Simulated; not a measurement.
# Pt: a listed cell, distorted in several ways, part 2 of 2

A set of self-consistent runs on Pt under random distortions, further strains and shifts, swapped elements, distortions that keep the symmetry, to map its energy surface near the listed cell.

DFT PBE, scalar-relativistic, plane waves, PAW. Earlier steps stand in the parts before.

## 7. One element swapped, cell strained: Pt → W, first probe

The change: W takes all sites of Pt, and lengths are scaled by 1.115 as a first guess of the size; strain xx, yy, zz, yz, xz, xy = -0.4, -0.4, -0.4, +0.0, +0.0, +0.0 %.

The input, input.yaml:

```yaml
crystal:
  lattice:
    - [-1.7596172901, 1.7596172901, 1.7596172901]
    - [1.7596172901, -1.7596172901, 1.7596172901]
    - [1.7596172901, 1.7596172901, -1.7596172901]
  atoms:
    - { symbol: W, position: [0.0, 0.0, 0.0] }
basis:
  ecutwfc: 420
kpoints:
  mp_grid: { grid: [8, 8, 8] }
hamiltonian:
  xc: pbe
scf:
  occupations: { method: gaussian, width: 0.1 }
output:
  forces: true
  stress: true
  eigenvalues: true
```

Started as:

```
> dft run input.yaml --threads 1 --pin off --max-ram 1331MiB --backend cpu --events-out ev --progress --plain --runs-dir out
```

Log, shortened:

```text
Warning: RAYON_NUM_THREADS=1 ignored (pool sized by the plan → 1); use --threads N
[...]
Pseudopotentials: kind: paw
Pseudopotential: W, paw, valence charge 14, recommended cutoff 420 eV (normal), W.paw
Functional definition: PBE
[...]
Crystal: 1 atoms, lattice volume = 21.793 Å³
Basis set: ecut = 420 eV, 429 PW (Γ), exchange–correlation on 48×48×48 points (8 copies of the dense FFT grid, shifted against one another)
Bands: 11, of which v1, the nominal top of the filled ones, is band 7 counted from 1 (6 counted from 0)
Symmetry: 48 space group operations
Space group: Im-3m (ITA 229), of the structure as read, at distance tolerance 2.8e-5 Å
k-points: 29 of 512
[...]
SCF iter   1: F=—  HF=-10383.727757 eV  |F-HF|=—  |Δ(HF+E_count)|=         —  Δρ=2.87e-3  dr2=9.65e-4  ethr=1.77e-3  ⟨swp⟩=4.9  Hψ=1681  notcnv=0
[...]
SCF iter   6: F=-10383.727761 eV  HF=-10383.727761 eV  |F-HF|=1.82e-12  |Δ(HF+E_count)|=  7.09e-11  Δρ=1.37e-7  dr2=1.11e-12  ethr=1.67e-12  ⟨swp⟩=1.3  Hψ=977  notcnv=0
[...]
SCF converged after 6 iterations
Free energy (F): -10383.727761 eV
[...]
E sigma→0 (E₀):  -10383.727707 eV
Entropy (-TS):   -0.000107 eV (-0.107 meV/atom)
Fermi energy:    15.385506 eV
[...]
--- Forces (eV/Å), atoms counted from 1 ---
  atom   1  W     -0.00000000     0.00000000     0.00000000
[...]
--- Stress (GPa, compression-positive) ---
      -47.341763      -0.000000       0.000000
       -0.000000     -47.341763       0.000000
        0.000000      -0.000000     -47.341763
  P = ⅓ Tr σ = -47.3418 GPa (-473.418 kbar)
--- Band table (eV; the first three rows and the last of 29) ---
  k-point 0: bands = ["-59.0340", "-22.9196", "-22.9196", "-22.9196", "7.6877", "14.6948", "14.6948", "14.6948", "17.0514", "17.0514", "29.1887"]
[...]
```

It took 1.4 s on 1 thread of an x86-64 CPU, shared host; peak memory 0.28 GiB.

## 8. One element swapped, cell strained: Pt → W

Changes to input.yaml since step 7:

```diff
@@ -10,3 +10,3 @@
 kpoints:
-  mp_grid: { grid: [8, 8, 8] }
+  mp_grid: { grid: [16, 16, 16] }
 hamiltonian:
@@ -19 +19,2 @@
   eigenvalues: true
+  populations: true
```

Started as:

```
> dft run input.yaml --threads 1 --pin off --max-ram 1331MiB --backend cpu --events-out ev --progress --plain --runs-dir out
```

Log, shortened:

```text
Warning: RAYON_NUM_THREADS=1 ignored (pool sized by the plan → 1); use --threads N
[...]
[... 3 set-up lines as earlier in the session ...]
[...]
Crystal: 1 atoms, lattice volume = 21.793 Å³
Basis set: ecut = 420 eV, 429 PW (Γ), exchange–correlation on 48×48×48 points (8 copies of the dense FFT grid, shifted against one another)
Bands: 11, of which v1, the nominal top of the filled ones, is band 7 counted from 1 (6 counted from 0)
[... 2 set-up lines as earlier in the session ...]
k-points: 145 of 4096
[...]
SCF iter   1: F=—  HF=-10383.728511 eV  |F-HF|=—  |Δ(HF+E_count)|=         —  Δρ=2.74e-3  dr2=1.90e-3  ethr=1.77e-3  ⟨swp⟩=5.0  Hψ=8417  notcnv=0
[...]
SCF iter   6: F=-10383.728057 eV  HF=-10383.728057 eV  |F-HF|=2.91e-11  |Δ(HF+E_count)|=   1.18e-9  Δρ=9.74e-7  dr2=1.05e-10  ethr=2.47e-11  ⟨swp⟩=2.2  Hψ=4393  notcnv=0
[...]
SCF converged after 6 iterations
Free energy (F): -10383.728057 eV
[...]
E sigma→0 (E₀):  -10383.726722 eV
Entropy (-TS):   -0.002670 eV (-2.670 meV/atom)
Fermi energy:    15.502788 eV
[...]
--- Forces (eV/Å), atoms counted from 1 ---
  atom   1  W     -0.00000000     0.00000000    -0.00000000
[...]
--- Stress (GPa, compression-positive) ---
      -47.377770       0.000000       0.000000
        0.000000     -47.377770      -0.000000
        0.000000      -0.000000     -47.377770
  P = ⅓ Tr σ = -47.3778 GPa (-473.778 kbar)
--- Band table (eV; the first three rows and the last of 145) ---
  k-point 0: bands = ["-59.0641", "-22.9472", "-22.9472", "-22.9472", "7.6860", "14.6787", "14.6787", "14.6787", "17.0355", "17.0355", "29.1900"]
[...]
--- Löwdin populations: 1 site ---
  site symbol       q [e]
     0      W     13.7938
  spilling = 0.014727 (of n_electrons = 14.000000)
```

Wall time 5.1 s (1 thread of an x86-64 CPU, shared host); peak memory 0.33 GiB.

By site:

```tsv
atom	Löwdin electrons
W1	13.79
```

The Löwdin counts miss 0.21 of the 14 electrons, which the atomic orbitals do not span, so they are no charges.

## 9. A random distortion, cell strained

The change: strain xx, yy, zz, yz, xz, xy = +5.1, +4.8, +5.0, +0.9, +3.0, -1.2 %.

The input, input.yaml:

```yaml
crystal:
  lattice:
    - [-1.6352001996, 1.6926915434, 1.6295445342]
    - [1.7302533996, -1.6647459026, 1.6966520934]
    - [1.598319558, 1.627865261, -1.6015988934]
  atoms:
    - { symbol: Pt, position: [0.0, 0.0, 0.0] }
basis:
  ecutwfc: 420
kpoints:
  mp_grid: { grid: [16, 16, 16] }
hamiltonian:
  xc: pbe
scf:
  occupations: { method: gaussian, width: 0.1 }
output:
  forces: true
  stress: true
  eigenvalues: true
```

Started as:

```
> dft run input.yaml --threads 1 --pin off --max-ram 1331MiB --backend cpu --events-out ev --progress --plain --runs-dir out
```

Log, shortened:

```text
Warning: RAYON_NUM_THREADS=1 ignored (pool sized by the plan → 1); use --threads N
[...]
[... 3 set-up lines as earlier in the session ...]
[...]
Crystal: 1 atoms, lattice volume = 18.363 Å³
Basis set: ecut = 420 eV, 355 PW (Γ), exchange–correlation on 40×40×40 points (8 copies of the dense FFT grid, shifted against one another)
Bands: 13, of which v1, the nominal top of the filled ones, is band 9 counted from 1 (8 counted from 0)
[... 2 set-up lines as earlier in the session ...]
k-points: 2052 of 4096
[...]
SCF iter   1: F=—  HF=-12522.679782 eV  |F-HF|=—  |Δ(HF+E_count)|=         —  Δρ=4.34e-3  dr2=1.07e-3  ethr=1.77e-3  ⟨swp⟩=4.9  Hψ=140178  notcnv=0
[...]
SCF iter   6: F=-12522.680146 eV  HF=-12522.680146 eV  |F-HF|=2.55e-10  |Δ(HF+E_count)|=   1.15e-9  Δρ=2.03e-6  dr2=3.59e-10  ethr=9.56e-11  ⟨swp⟩=2.0  Hψ=86314  notcnv=0
[...]
SCF converged after 6 iterations
Free energy (F): -12522.680146 eV
[...]
E sigma→0 (E₀):  -12522.675763 eV
Entropy (-TS):   -0.008766 eV (-8.766 meV/atom)
Fermi energy:    17.762280 eV
[...]
--- Forces (eV/Å), atoms counted from 1 ---
  atom   1  Pt     0.00000000     0.00000000     0.00000000
[...]
--- Stress (GPa, compression-positive) ---
      -22.614080       1.886750      -3.699427
        1.886750     -22.684997      -1.723966
       -3.699427      -1.723966     -22.652190
  P = ⅓ Tr σ = -22.6504 GPa (-226.504 kbar)
--- Band table (eV; the first three rows and the last of 2052) ---
  k-point 0: bands = ["-79.9155", "-34.0117", "-34.0026", "-33.9975", "9.6761", "14.5676", "15.0012", "15.3184", "17.0004", "17.0182", "34.1465", "34.8136", "35.1209"]
[...]
```

It took 45 s on 1 thread of an x86-64 CPU, shared host; peak memory 0.73 GiB.

## 10. A random distortion, cell strained

What differs from the listed cell: strain xx, yy, zz, yz, xz, xy = +0.3, -5.2, -3.1, -0.3, +1.3, -0.1 %.

The input, input.yaml:

```yaml
crystal:
  lattice:
    - [-1.5706432346, 1.4994167034, 1.5096982912]
    - [1.6122131674, -1.5075912786, 1.5594427992]
    - [1.5662707874, 1.5032188314, -1.5178728664]
  atoms:
    - { symbol: Pt, position: [0.0, 0.0, 0.0] }
basis:
  ecutwfc: 420
kpoints:
  mp_grid: { grid: [16, 16, 16] }
hamiltonian:
  xc: pbe
scf:
  occupations: { method: gaussian, width: 0.1 }
output:
  forces: true
  stress: true
  eigenvalues: true
```

Started as:

```
> dft run input.yaml --threads 1 --pin off --max-ram 1331MiB --backend cpu --events-out ev --progress --plain --runs-dir out
```

Log, shortened:

```text
Warning: RAYON_NUM_THREADS=1 ignored (pool sized by the plan → 1); use --threads N
[...]
[... 3 set-up lines as earlier in the session ...]
[...]
Crystal: 1 atoms, lattice volume = 14.643 Å³
Basis set: ecut = 420 eV, 301 PW (Γ), exchange–correlation on 36×40×36 points (8 copies of the dense FFT grid, shifted against one another)
Bands: 13, of which v1, the nominal top of the filled ones, is band 9 counted from 1 (8 counted from 0)
[... 1 set-up line as earlier in the session ...]
Space group: P-1 (ITA 2), of the structure as read, at distance tolerance 2.4e-5 Å
k-points: 2052 of 4096
[...]
SCF iter   1: F=—  HF=-12522.833793 eV  |F-HF|=—  |Δ(HF+E_count)|=         —  Δρ=3.88e-3  dr2=7.13e-4  ethr=1.77e-3  ⟨swp⟩=5.0  Hψ=148565  notcnv=0
[...]
SCF iter   6: F=-12522.834233 eV  HF=-12522.834233 eV  |F-HF|=1.89e-9  |Δ(HF+E_count)|=   5.49e-9  Δρ=4.80e-6  dr2=2.99e-9  ethr=1.64e-10  ⟨swp⟩=2.2  Hψ=97250  notcnv=0
[...]
SCF converged after 6 iterations
Free energy (F): -12522.834233 eV
[...]
E sigma→0 (E₀):  -12522.830695 eV
Entropy (-TS):   -0.007075 eV (-7.075 meV/atom)
Fermi energy:    24.138937 eV
[...]
--- Forces (eV/Å), atoms counted from 1 ---
  atom   1  Pt     0.00000000     0.00000000     0.00000000
[...]
--- Stress (GPa, compression-positive) ---
       26.421349       0.361020      -5.484296
        0.361021      20.389136       0.909662
       -5.484296       0.909662      22.853112
  P = ⅓ Tr σ = 23.2212 GPa (232.212 kbar)
--- Band table (eV; the first three rows and the last of 2052) ---
  k-point 0: bands = ["-74.2252", "-28.2082", "-28.1994", "-28.1957", "13.7838", "19.9214", "20.0537", "20.5880", "22.6407", "23.2258", "40.4715", "41.2720", "41.7007"]
[...]
```

It took 37 s on 1 thread of an x86-64 CPU, shared host; peak memory 0.67 GiB.

## 11. Results

What follows sums up all 2 parts.

| step | case | energy (meV/atom) | pressure (GPa) | largest force (eV/Å) | gap on the mesh (eV) |
| --- | --- | --- | --- | --- | --- |
| 3 | substitution of an element, cell strained: Pt → Au | n/a | 0.7 | 0.00 | 0.00 |
| 4 | a distortion that keeps the symmetry | +0.0 | -3.3 | 0.00 | 0.00 |
| 5 | a random distortion, cell strained | +114.1* | -16.8 | 0.00 | 0.00 |
| 6 | a change within a subgroup | +117.1* | -18.0 | 0.00 | 0.00 |
| 8 | one element swapped, cell strained: Pt → W | n/a | -47.4 | 0.00 | 0.00 |
| 9 | a random distortion, cell strained | +245.2* | -22.7 | 0.00 | 0.00 |
| 10 | a random distortion, cell strained | +90.3* | 23.2 | 0.00 | 0.00 |

Energies are counted from step 4, with the smearing taken to zero; a star marks another k mesh, which can shift energies by itself, so starred rows don't rank against the others. Other atoms or functionals have another zero of energy (n/a). A gap of 0.00 means none on the mesh at this level.

**Reading.** With one atom in the cell, moving it shifts the whole crystal, so no force arises from that. The distorted cells of the listed formula and level show no gap on the mesh. Spin-orbit coupling is left out for Au, Pt, W.
